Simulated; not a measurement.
# TiW2: one candidate of a structure search

Aim: relax a trial structure of TiW2 and see where it ends.

Computed with an electronic-structure code (DFT PBE, scalar-relativistic, plane waves, PAW, unless a step's input says otherwise).

### 1 The structure to begin with

The structure is hexagonal, space group P6/mmm (No. 191). The conventional cell has a = 2.935 Å, b = 2.935 Å, c = 13.119 Å, α = 90.00°, β = 90.00°, γ = 120.00°. Around Ti (site symmetry -6m2) lie 3 Ti at 1.69 Å. W (site symmetry 3m) has 3 W at 1.69 Å as nearest neighbours.

As a file:

```
Ti W
1.0
     2.93465    0.00000    0.00000
    -1.46733    2.54148    0.00000
     0.00000    0.00000   13.11871
Ti W
2 4
Direct
  0.33333 0.66667 0.00000
  0.66667 0.33333 0.00000
  0.33333 0.66667 0.66667
  0.33333 0.66667 0.33333
  0.66667 0.33333 0.66667
  0.66667 0.33333 0.33333
```


### 2 Probe: one point on a coarse mesh

input.yaml reads:

```yaml
crystal:
  lattice:
    - [2.93465104, 0.0, 0.0]
    - [-1.46732552, 2.54148235, 0.0]
    - [0.0, 0.0, 13.11870932]
  atoms:
    - { symbol: Ti, position: [0.33333333, 0.66666667, 0.0] }
    - { symbol: Ti, position: [0.66666667, 0.33333333, 0.0] }
    - { symbol: W, position: [0.33333333, 0.66666667, 0.66666667] }
    - { symbol: W, position: [0.33333333, 0.66666667, 0.33333333] }
    - { symbol: W, position: [0.66666667, 0.33333333, 0.66666667] }
    - { symbol: W, position: [0.66666667, 0.33333333, 0.33333333] }
basis:
  ecutwfc: 420
kpoints:
  mp_grid: { grid: [6, 6, 2] }
hamiltonian:
  xc: pbe
scf:
  occupations: { method: gaussian, width: 0.1 }
  lower_state_search: "off"
output:
  forces: true
  stress: true
  eigenvalues: true
```

Started as:

```
$ dft run input.yaml --threads 1 --pin off --max-ram 2560MiB --backend cpu --events-out ev --progress --plain --runs-dir out
```

The log of the run, shortened:

```text
[...]
SCF converged after 11 iterations
Free energy (F): -46434.196506 eV
[...]
E sigma→0 (E₀):  -46434.183193 eV
Entropy (-TS):   -0.026626 eV (-4.438 meV/atom)
Fermi energy:    18.452106 eV
[...]
--- Forces (eV/Å), atoms counted from 1 ---
  atom   1  Ti     0.00000000     0.00000000     0.00000000
  atom   2  Ti     0.00000000    -0.00000000    -0.00000000
  atom   3  W      0.00000000     0.00000000     0.05850725
  atom   4  W      0.00000000     0.00000000    -0.05850725
  atom   5  W      0.00000000    -0.00000000     0.05850725
  atom   6  W      0.00000000    -0.00000000    -0.05850725
[...]
--- Stress (GPa, compression-positive) ---
      595.760757       0.000000       0.000000
        0.000000     595.760757       0.000000
        0.000000       0.000000      -6.982903
  P = ⅓ Tr σ = 394.8462 GPa (3948.462 kbar)
--- Band table (eV; the first three rows and the last of 14) ---
[...]
```

Wall time 3.1 s (1 thread of Intel Xeon 6975P-C (Granite Rapids), shared host); peak memory 0.41 GiB.

The probe gives pressure 394.8 GPa, largest force 0.06 eV/Å, gap on this mesh none (metal). A guess like this is first relaxed loosely on the coarse mesh.

### 3 A loose first relaxation

Changes to input.yaml since step 2:

```diff
@@ -25 +25,6 @@
   eigenvalues: true
+relax:
+  adjacent_minimum: "off"
+  f_tol: 0.04
+  max_steps: 70
+  cell: { stress_tol: 0.4 }
```

Started as:

```
$ dft run input.yaml --threads 1 --pin off --max-ram 2560MiB --backend cpu --events-out ev --progress --plain --runs-dir out
```

The log of the run:

```text
Warning: RAYON_NUM_THREADS=1 ignored (pool sized by the plan → 1); use --threads N
Engine: dft, x86_64-unknown-linux-gnu
Pseudopotentials: kind: paw
Pseudopotential: Ti, paw, valence charge 12, recommended cutoff 420 eV (normal), Ti.paw
Pseudopotential: W, paw, valence charge 14, recommended cutoff 420 eV (normal), W.paw
Functional definition: PBE
  parameter kappa = 0.804
  parameter beta = 0.06672455060314922
  exchange = pbe_x(kappa = kappa, mu = beta*pi^2/3)
  correlation = pbe_c(beta = beta)
Crystal: 6 atoms, lattice volume = 97.844 Å³
Basis set: ecut = 420 eV, 1903 PW (Γ), exchange–correlation on 40×40×180 points (8 copies of the dense FFT grid, shifted against one another)
Bands: 48, of which v1, the nominal top of the filled ones, is band 40 counted from 1 (39 counted from 0)
Symmetry: 24 space group operations
Space group: P6/mmm (ITA 191), of the structure as read, at distance tolerance 4.6e-5 Å
k-points: 14 of 72
Non-local potential: Ti, projectors of the file, l = 0: 3, l = 1: 2, l = 2: 3, l = 3: 1
Non-local potential: W, projectors of the file, l = 0: 3, l = 1: 2, l = 2: 2, l = 3: 1
PAW form: soft (Blöchl's): semilocal exchange-correlation on the pseudo side does not see the compensation charge
PAW one-centre angular grid: Ti, 590 points (default); XC on 64 Gauss nodes
PAW one-centre angular grid: W, 590 points (default); XC on 64 Gauss nodes
Initial density: superposition of atomic densities (neutral atoms: chi_scale 0, normalization atom), corrected by the library's trained network
Initial wavefunctions: pseudopotential atomic-orbital guess
Functional: x = pbe(κ = 0.804, μ = 0.2195149727645171), c = pbe(β = 0.06672455060314922)
SCF iter   1: F=—  HF=-46443.151710 eV  |F-HF|=—  |Δ(HF+E_count)|=         —  Δρ=1.53e-1  dr2=3.44e2  ethr=1.77e-3  ⟨swp⟩=9.2  Hψ=3310  notcnv=0  defer=2
preconditioner: auto → LDOS  [metal: Δε(μ)=0.071 eV  Ē_g=8.484 eV  σ=0.100 eV  W_gap=0.39  n_scr=28 (ndim 8)  ℏωp=21.2 eV  f_vac=0.111  D(μ)=5.79/eV (n_scr^D=66)  β→1.0]
SCF iter   2: F=—  HF=-46439.174591 eV  |F-HF|=—  |Δ(HF+E_count)|=    3.98e0  Δρ=1.30e-1  dr2=8.43e1  ethr=1.77e-3  ⟨swp⟩=4.4  Hψ=1739  notcnv=0  defer=35
SCF iter   3: F=—  HF=-46434.624625 eV  |F-HF|=—  |Δ(HF+E_count)|=    4.55e0  Δρ=4.43e-2  dr2=2.03e1  ethr=1.77e-3  ⟨swp⟩=4.2  Hψ=1696  notcnv=0  defer=27
SCF iter   4: F=—  HF=-46434.212721 eV  |F-HF|=—  |Δ(HF+E_count)|=   4.12e-1  Δρ=1.18e-2  dr2=6.17e-1  ethr=1.77e-3  ⟨swp⟩=2.6  Hψ=914  notcnv=0  defer=34
SCF iter   5: F=—  HF=-46434.194007 eV  |F-HF|=—  |Δ(HF+E_count)|=   1.87e-2  Δρ=4.36e-3  dr2=2.43e-2  ethr=7.71e-4  ⟨swp⟩=2.0  Hψ=946  notcnv=0  defer=34
SCF iter   6: F=—  HF=-46434.195485 eV  |F-HF|=—  |Δ(HF+E_count)|=   1.48e-3  Δρ=2.68e-3  dr2=1.29e-2  ethr=3.03e-5  ⟨swp⟩=2.0  Hψ=840  notcnv=0  defer=34
SCF iter   7: F=—  HF=-46434.196645 eV  |F-HF|=—  |Δ(HF+E_count)|=   1.16e-3  Δρ=7.63e-4  dr2=2.36e-4  ethr=1.62e-5  ⟨swp⟩=1.9  Hψ=677  notcnv=0  defer=34
SCF iter   8: F=—  HF=-46434.196796 eV  |F-HF|=—  |Δ(HF+E_count)|=   1.51e-4  Δρ=2.42e-4  dr2=7.63e-5  ethr=2.96e-7  ⟨swp⟩=2.0  Hψ=860  notcnv=0  defer=34
SCF iter   9: F=—  HF=-46434.196505 eV  |F-HF|=—  |Δ(HF+E_count)|=   2.90e-4  Δρ=6.39e-5  dr2=7.63e-6  ethr=9.54e-8  ⟨swp⟩=1.6  Hψ=652  notcnv=0  defer=34
SCF iter  10: F=—  HF=-46434.196506 eV  |F-HF|=—  |Δ(HF+E_count)|=   4.83e-7  Δρ=1.69e-5  dr2=1.86e-7  ethr=9.53e-9  ⟨swp⟩=1.9  Hψ=700  notcnv=0  defer=34
SCF iter  11: F=-46434.196506 eV  HF=-46434.196506 eV  |F-HF|=9.90e-10  |Δ(HF+E_count)|=   8.97e-9  Δρ=4.94e-6  dr2=1.42e-8  ethr=1.25e-10  ⟨swp⟩=15.1  Hψ=3267  notcnv=0
SCF 1 converged in 11 iterations: F = -46434.196506 eV  dr2 = 1.42e-8
relax step   1: F+E_penalty+E_count = -46434.19650583 eV  Δ(F+E_penalty+E_count) = +0.000e0 eV  max|allowed force component| = 5.849e-2 eV/Å  Δτ_max = 0.0000 Å  P = +394.846 GPa  Ω = 97.844 Å³  (11 SCF iters, dr2 threshold 1.00e-7 eV, accepted)
[... from here on, the SCF cycles and remarks between the steps are left out ...]
relax step   2: F+E_penalty+E_count = -46463.27910085 eV  Δ(F+E_penalty+E_count) = -2.908e1 eV  max|allowed force component| = 6.877e-2 eV/Å  Δτ_max = 0.0002 Å  P = +249.030 GPa  Ω = 107.547 Å³  energy of the carried Pulay correction = -1.829e-2 eV  (13 SCF iters, dr2 threshold 6.00e-7 eV, accepted)
relax step   3: F+E_penalty+E_count = -46482.79848849 eV  Δ(F+E_penalty+E_count) = -1.952e1 eV  max|allowed force component| = 3.743e-2 eV/Å  Δτ_max = 0.0007 Å  P = +160.921 GPa  Ω = 117.479 Å³  energy of the carried Pulay correction = -3.532e-2 eV  (11 SCF iters, dr2 threshold 6.00e-7 eV, accepted)
relax step   4: F+E_penalty+E_count = -46496.18380413 eV  Δ(F+E_penalty+E_count) = -1.339e1 eV  max|allowed force component| = 3.327e-2 eV/Å  Δτ_max = 0.0001 Å  P = +104.501 GPa  Ω = 127.509 Å³  energy of the carried Pulay correction = -5.101e-2 eV  (11 SCF iters, dr2 threshold 6.00e-7 eV, accepted)
relax step   5: F+E_penalty+E_count = -46505.26019713 eV  Δ(F+E_penalty+E_count) = -9.076e0 eV  max|allowed force component| = 1.616e-2 eV/Å  Δτ_max = 0.0005 Å  P = +65.044 GPa  Ω = 137.460 Å³  energy of the carried Pulay correction = -6.527e-2 eV  (12 SCF iters, dr2 threshold 6.00e-7 eV, accepted)
relax step   6: F+E_penalty+E_count = -46511.26942283 eV  Δ(F+E_penalty+E_count) = -6.009e0 eV  max|allowed force component| = 5.943e-3 eV/Å  Δτ_max = 0.0000 Å  P = +35.424 GPa  Ω = 146.349 Å³  energy of the carried Pulay correction = -7.707e-2 eV  (11 SCF iters, dr2 threshold 6.00e-7 eV, accepted)
relax step   7: F+E_penalty+E_count = -46515.11378170 eV  Δ(F+E_penalty+E_count) = -3.844e0 eV  max|allowed force component| = 7.016e-2 eV/Å  Δτ_max = 0.0016 Å  P = +12.330 GPa  Ω = 149.916 Å³  energy of the carried Pulay correction = -8.157e-2 eV  (10 SCF iters, dr2 threshold 6.00e-7 eV, accepted)
relax step   8: F+E_penalty+E_count = -46516.89662022 eV  Δ(F+E_penalty+E_count) = -1.783e0 eV  max|allowed force component| = 1.159e-1 eV/Å  Δτ_max = 0.0045 Å  P = +2.588 GPa  Ω = 146.988 Å³  energy of the carried Pulay correction = -7.788e-2 eV  (8 SCF iters, dr2 threshold 6.00e-7 eV, accepted)
relax step   9: F+E_penalty+E_count = -46518.39678099 eV  Δ(F+E_penalty+E_count) = -1.500e0 eV  max|allowed force component| = 1.252e-1 eV/Å  Δτ_max = 0.0050 Å  P = -2.224 GPa  Ω = 141.357 Å³  energy of the carried Pulay correction = -7.055e-2 eV  (8 SCF iters, dr2 threshold 6.00e-7 eV, accepted)
relax step  10: F+E_penalty+E_count = -46519.92790670 eV  Δ(F+E_penalty+E_count) = -1.531e0 eV  max|allowed force component| = 6.428e-2 eV/Å  Δτ_max = 0.0043 Å  P = -4.704 GPa  Ω = 134.620 Å³  energy of the carried Pulay correction = -6.132e-2 eV  (8 SCF iters, dr2 threshold 6.00e-7 eV, accepted)
relax step  11: F+E_penalty+E_count = -46521.40027153 eV  Δ(F+E_penalty+E_count) = -1.472e0 eV  max|allowed force component| = 4.733e-2 eV/Å  Δτ_max = 0.0020 Å  P = -4.712 GPa  Ω = 127.295 Å³  energy of the carried Pulay correction = -5.068e-2 eV  (8 SCF iters, dr2 threshold 6.00e-7 eV, accepted)
relax step  12: F+E_penalty+E_count = -46522.75034101 eV  Δ(F+E_penalty+E_count) = -1.350e0 eV  max|allowed force component| = 1.798e-1 eV/Å  Δτ_max = 0.0043 Å  P = -2.257 GPa  Ω = 119.729 Å³  energy of the carried Pulay correction = -3.896e-2 eV  (8 SCF iters, dr2 threshold 6.00e-7 eV, accepted)
relax step  13: F+E_penalty+E_count = -46523.52716368 eV  Δ(F+E_penalty+E_count) = -7.768e-1 eV  max|allowed force component| = 3.587e-1 eV/Å  Δτ_max = 0.0113 Å  P = +2.865 GPa  Ω = 112.345 Å³  energy of the carried Pulay correction = -2.671e-2 eV  (7 SCF iters, dr2 threshold 6.00e-7 eV, accepted)
relax step  14: F+E_penalty+E_count = -46523.55745660 eV  Δ(F+E_penalty+E_count) = -3.029e-2 eV  max|allowed force component| = 1.180e-1 eV/Å  Δτ_max = 0.0190 Å  P = +1.332 GPa  Ω = 112.499 Å³  energy of the carried Pulay correction = -2.698e-2 eV  (6 SCF iters, dr2 threshold 6.00e-7 eV, accepted)
relax step  15: F+E_penalty+E_count = -46523.56912419 eV  Δ(F+E_penalty+E_count) = -1.167e-2 eV  max|allowed force component| = 9.112e-3 eV/Å  Δτ_max = 0.0097 Å  P = +0.019 GPa  Ω = 112.421 Å³  energy of the carried Pulay correction = -2.684e-2 eV  (6 SCF iters, dr2 threshold 6.00e-7 eV, accepted)
relax step  16: F+E_penalty+E_count = -46526.58507297 eV  Δ(F+E_penalty+E_count) = -3.016e0 eV  max|allowed force component| = 2.428e-2 eV/Å  Δτ_max = 0.0000 Å  P = +26.180 GPa  Ω = 112.421 Å³  stress off target by 3.87e1 GPa  SCF on the basis re-selected at this cell (its energy is not comparable with the rows above)  (9 SCF iters)
relax step  17: F+E_penalty+E_count = -46528.04890870 eV  Δ(F+E_penalty+E_count) = -1.464e0 eV  max|allowed force component| = 5.648e-3 eV/Å  Δτ_max = 0.0008 Å  P = +12.444 GPa  Ω = 120.269 Å³  energy of the carried Pulay correction = -2.560e-3 eV  (8 SCF iters, dr2 threshold 6.00e-7 eV, accepted)
relax step  18: F+E_penalty+E_count = -46528.67192449 eV  Δ(F+E_penalty+E_count) = -6.230e-1 eV  max|allowed force component| = 2.537e-2 eV/Å  Δτ_max = 0.0004 Å  P = +3.909 GPa  Ω = 127.283 Å³  energy of the carried Pulay correction = -5.580e-3 eV  (8 SCF iters, dr2 threshold 6.00e-7 eV, accepted)
relax step  19: F+E_penalty+E_count = -46528.76841475 eV  Δ(F+E_penalty+E_count) = -9.649e-2 eV  max|allowed force component| = 3.150e-2 eV/Å  Δτ_max = 0.0039 Å  P = +0.847 GPa  Ω = 130.590 Å³  energy of the carried Pulay correction = -7.275e-3 eV  (8 SCF iters, dr2 threshold 6.00e-7 eV, accepted)
relax step  20: F+E_penalty+E_count = -46528.77563633 eV  Δ(F+E_penalty+E_count) = -7.222e-3 eV  max|allowed force component| = 4.852e-2 eV/Å  Δτ_max = 0.0057 Å  P = +0.083 GPa  Ω = 131.494 Å³  energy of the carried Pulay correction = -7.767e-3 eV  (6 SCF iters, dr2 threshold 6.00e-7 eV, accepted)
relax step  21: F+E_penalty+E_count = -46528.77581500 eV  Δ(F+E_penalty+E_count) = -1.787e-4 eV  max|allowed force component| = 2.132e-2 eV/Å  Δτ_max = 0.0058 Å  P = -0.001 GPa  Ω = 131.645 Å³  energy of the carried Pulay correction = -7.852e-3 eV  (6 SCF iters, dr2 threshold 1.47e-7 eV, accepted)
relax step  22: F+E_penalty+E_count = -46528.78630004 eV  Δ(F+E_penalty+E_count) = -1.049e-2 eV  max|allowed force component| = 2.052e-2 eV/Å  Δτ_max = 0.0000 Å  P = +0.078 GPa  Ω = 131.645 Å³  stress off target by 1.36e-1 GPa  SCF on the basis re-selected at this cell (its energy is not comparable with the rows above)  (6 SCF iters)
basis re-selected at this cell: Δ(F+E_penalty+E_count) = -1.049e-2 eV, ΔP = +0.079 GPa vs the last step (what re-selecting the basis moved, of the pressure what is left beyond the Pulay correction that the steps carried, after the strain that the cell walked since its last selection, with what the two solves' SCF thresholds leave and, on support functions, any second-order correction that the steps lacked; it is no measure of the basis error at this ecutwfc). The dense FFT grid was sized anew with the basis: this SCF ran on 30×30×54 points, the steps before it on 27×27×60, so part of this shift can come from that change (see relax.cell in the input reference). This SCF's stress stands 1.36e-1 GPa from its target on what of the cell is left free (relax.cell.stress_tol is 4.00e-1 GPa) and its largest allowed force component is 2.05e-2 eV/Å (relax.f_tol is 4.00e-2 eV/Å): within both
SCF converged after 6 iterations
Free energy (F): -46528.786300 eV
Harris-Foulkes:  -46528.786300 eV  (|F-HF|=9.02e-10)
Internal energy: -46528.734959 eV  (E = F + TS)
E sigma→0 (E₀):  -46528.760630 eV
Entropy (-TS):   -0.051341 eV (-8.557 meV/atom)
Fermi energy:    12.861273 eV
--- Per-component energies (eV) ---
  E_band       = -1133.585187
  E_kinetic    = 2336.029786
  E_local      = -6344.031804  (includes V_loc(G=0)·N_el)
  E_nonlocal   = 36.528287
  E_hartree    = 2435.272532
  E_xc         = -1252.405922
  E_vxc        = -1185.765944  (∫ρ·V_xc dr)
  E_paw        = -36349.622836  (= ΣΔE_a)
  E_vpaw       = -846.891342  (= ΣTr[D̂ρ^β])
  E_aug_tail   = 0.000002  (compensation charges beyond the density's cutoff)
  E_ewald      = -7390.505004
  E_smearing   = -0.051341  (= −TS)
  E_closure    = -0.000000  (closes the sum)
  Σ components = -46528.786300   (vs F -46528.786300, Δ=0.00e0)
--- Forces (eV/Å), atoms counted from 1 ---
  atom   1  Ti     0.00000000    -0.00000000    -0.00000000
  atom   2  Ti     0.00000000     0.00000000     0.00000000
  atom   3  W     -0.00000000    -0.00000000     0.02051671
  atom   4  W      0.00000000    -0.00000000    -0.02051671
  atom   5  W      0.00000000     0.00000000     0.02051671
  atom   6  W      0.00000000     0.00000000    -0.02051671
  max |Σ_I F_I| component: 9.25e-17 eV/Å
--- Stress (GPa, compression-positive) ---
        0.136021      -0.000000      -0.000000
       -0.000000       0.136021      -0.000000
       -0.000000      -0.000000      -0.039522
  P = ⅓ Tr σ = 0.0775 GPa (0.775 kbar)
--- Band table (eV; the first three rows and the last of 14) ---
  k-point 0: bands = ["-60.3324", "-60.2894", "-60.1039", "-60.0629", "-43.7901", "-43.5112", "-25.1057", "-25.1057", "-25.0330", "-25.0330", "-25.0013", "-24.6675", "-24.4446", "-24.1565", "-23.9504", "-23.9504", "-23.8956", "-23.8956", "-20.3891", "-20.3891", "-19.9665", "-19.7541", "-19.6336", "-19.6336", "6.4836", "8.6823", "9.7198", "10.4905", "10.4905", "10.4917", "11.3815", "11.4034", "11.4034", "12.2607", "12.2607", "12.6398", "12.7425", "12.7425", "13.0374", "13.0374", "13.1878", "13.2980", "13.2980", "13.7424", "13.7424", "14.0237", "14.0237", "14.8700"]
[... 3 lines left out ...]
--- Relaxed structure (20 steps of the walk, 20 accepted, 2 SCFs on fresh bases) ---
  F+E_penalty+E_count = -46528.78630004 eV   max|allowed force component| = 2.052e-2 eV/Å   (the final SCF, on the basis selected at the relaxed cell)
  cell:  # Å, volume = 131.6445 Å³
    - [4.3847526992875885, -5.790857477009713e-33, 8.177002585779029e-34]
    - [-2.1923763496437942, 3.797307226895441, 4.552980171563767e-18]
    - [5.117487771221705e-33, 2.3501726615708644e-17, 7.906458524699941]
  atoms:
    - { symbol: Ti, position: [0.33333333333333337, 0.6666666666666667, 3.4779977444786046e-20] }
    - { symbol: Ti, position: [0.6666666666666667, 0.33333333333333337, 3.4779977444787635e-20] }
    - { symbol: W, position: [0.33333333333333337, 0.6666666666666667, 0.6684200032128793] }
    - { symbol: W, position: [0.33333333333333337, 0.6666666666666667, 0.3315799967871207] }
    - { symbol: W, position: [0.6666666666666667, 0.33333333333333337, 0.6684200032128793] }
    - { symbol: W, position: [0.6666666666666667, 0.33333333333333337, 0.3315799967871207] }
```

Wall time 81 s (1 thread of Intel Xeon 6975P-C (Granite Rapids), shared host); peak memory 0.46 GiB.

Relaxation path:

```csv
step,energy from step 1 (eV/cell),largest force component (eV/Å),pressure (GPa),volume (Å³)
1,0.0000,0.0585,394.85,97.84
2,-29.0826,0.0688,249.03,107.55
3,-48.6020,0.0374,160.92,117.48
4,-61.9873,0.0333,104.50,127.51
5,-71.0637,0.0162,65.04,137.46
6,-77.0729,0.0059,35.42,146.35
7,-80.9173,0.0702,12.33,149.92
8,-82.7001,0.1159,2.59,146.99
9,-84.2003,0.1252,-2.22,141.36
10,-85.7314,0.0643,-4.70,134.62
11,-87.2038,0.0473,-4.71,127.29
12,-88.5538,0.1798,-2.26,119.73
13,-89.3307,0.3587,2.86,112.34
14,-89.3610,0.1180,1.33,112.50
15,-89.3726,0.0091,0.02,112.42
16,-92.3886,0.0243,26.18,112.42
17,-93.8524,0.0056,12.44,120.27
18,-94.4754,0.0254,3.91,127.28
19,-94.5719,0.0315,0.85,130.59
20,-94.5791,0.0485,0.08,131.49
21,-94.5793,0.0213,0.00,131.64
22,-94.5898,0.0205,0.08,131.64
```

Step 1 is the start. Steps 16, 22 each repeat the geometry before them on a plane-wave basis chosen anew, so the energy can jump there without any move.

|  | before | after | change |
| --- | --- | --- | --- |
| a (Å) | 2.935 | 4.385 | +49.4 % |
| b (Å) | 2.935 | 4.385 | +49.4 % |
| c (Å) | 13.119 | 7.906 | -39.7 % |
| volume (Å³/atom) | 16.31 | 21.94 | +34.5 % |
| shortest distance (Å) | 1.694 | 2.532 | +49.4 % |
| space group (0.01 Å) | P6/mmm | P6/mmm | same |

The run keeps the 24 symmetry operations of the start, so it could not have lowered the symmetry.

[end of part 1 of 2]
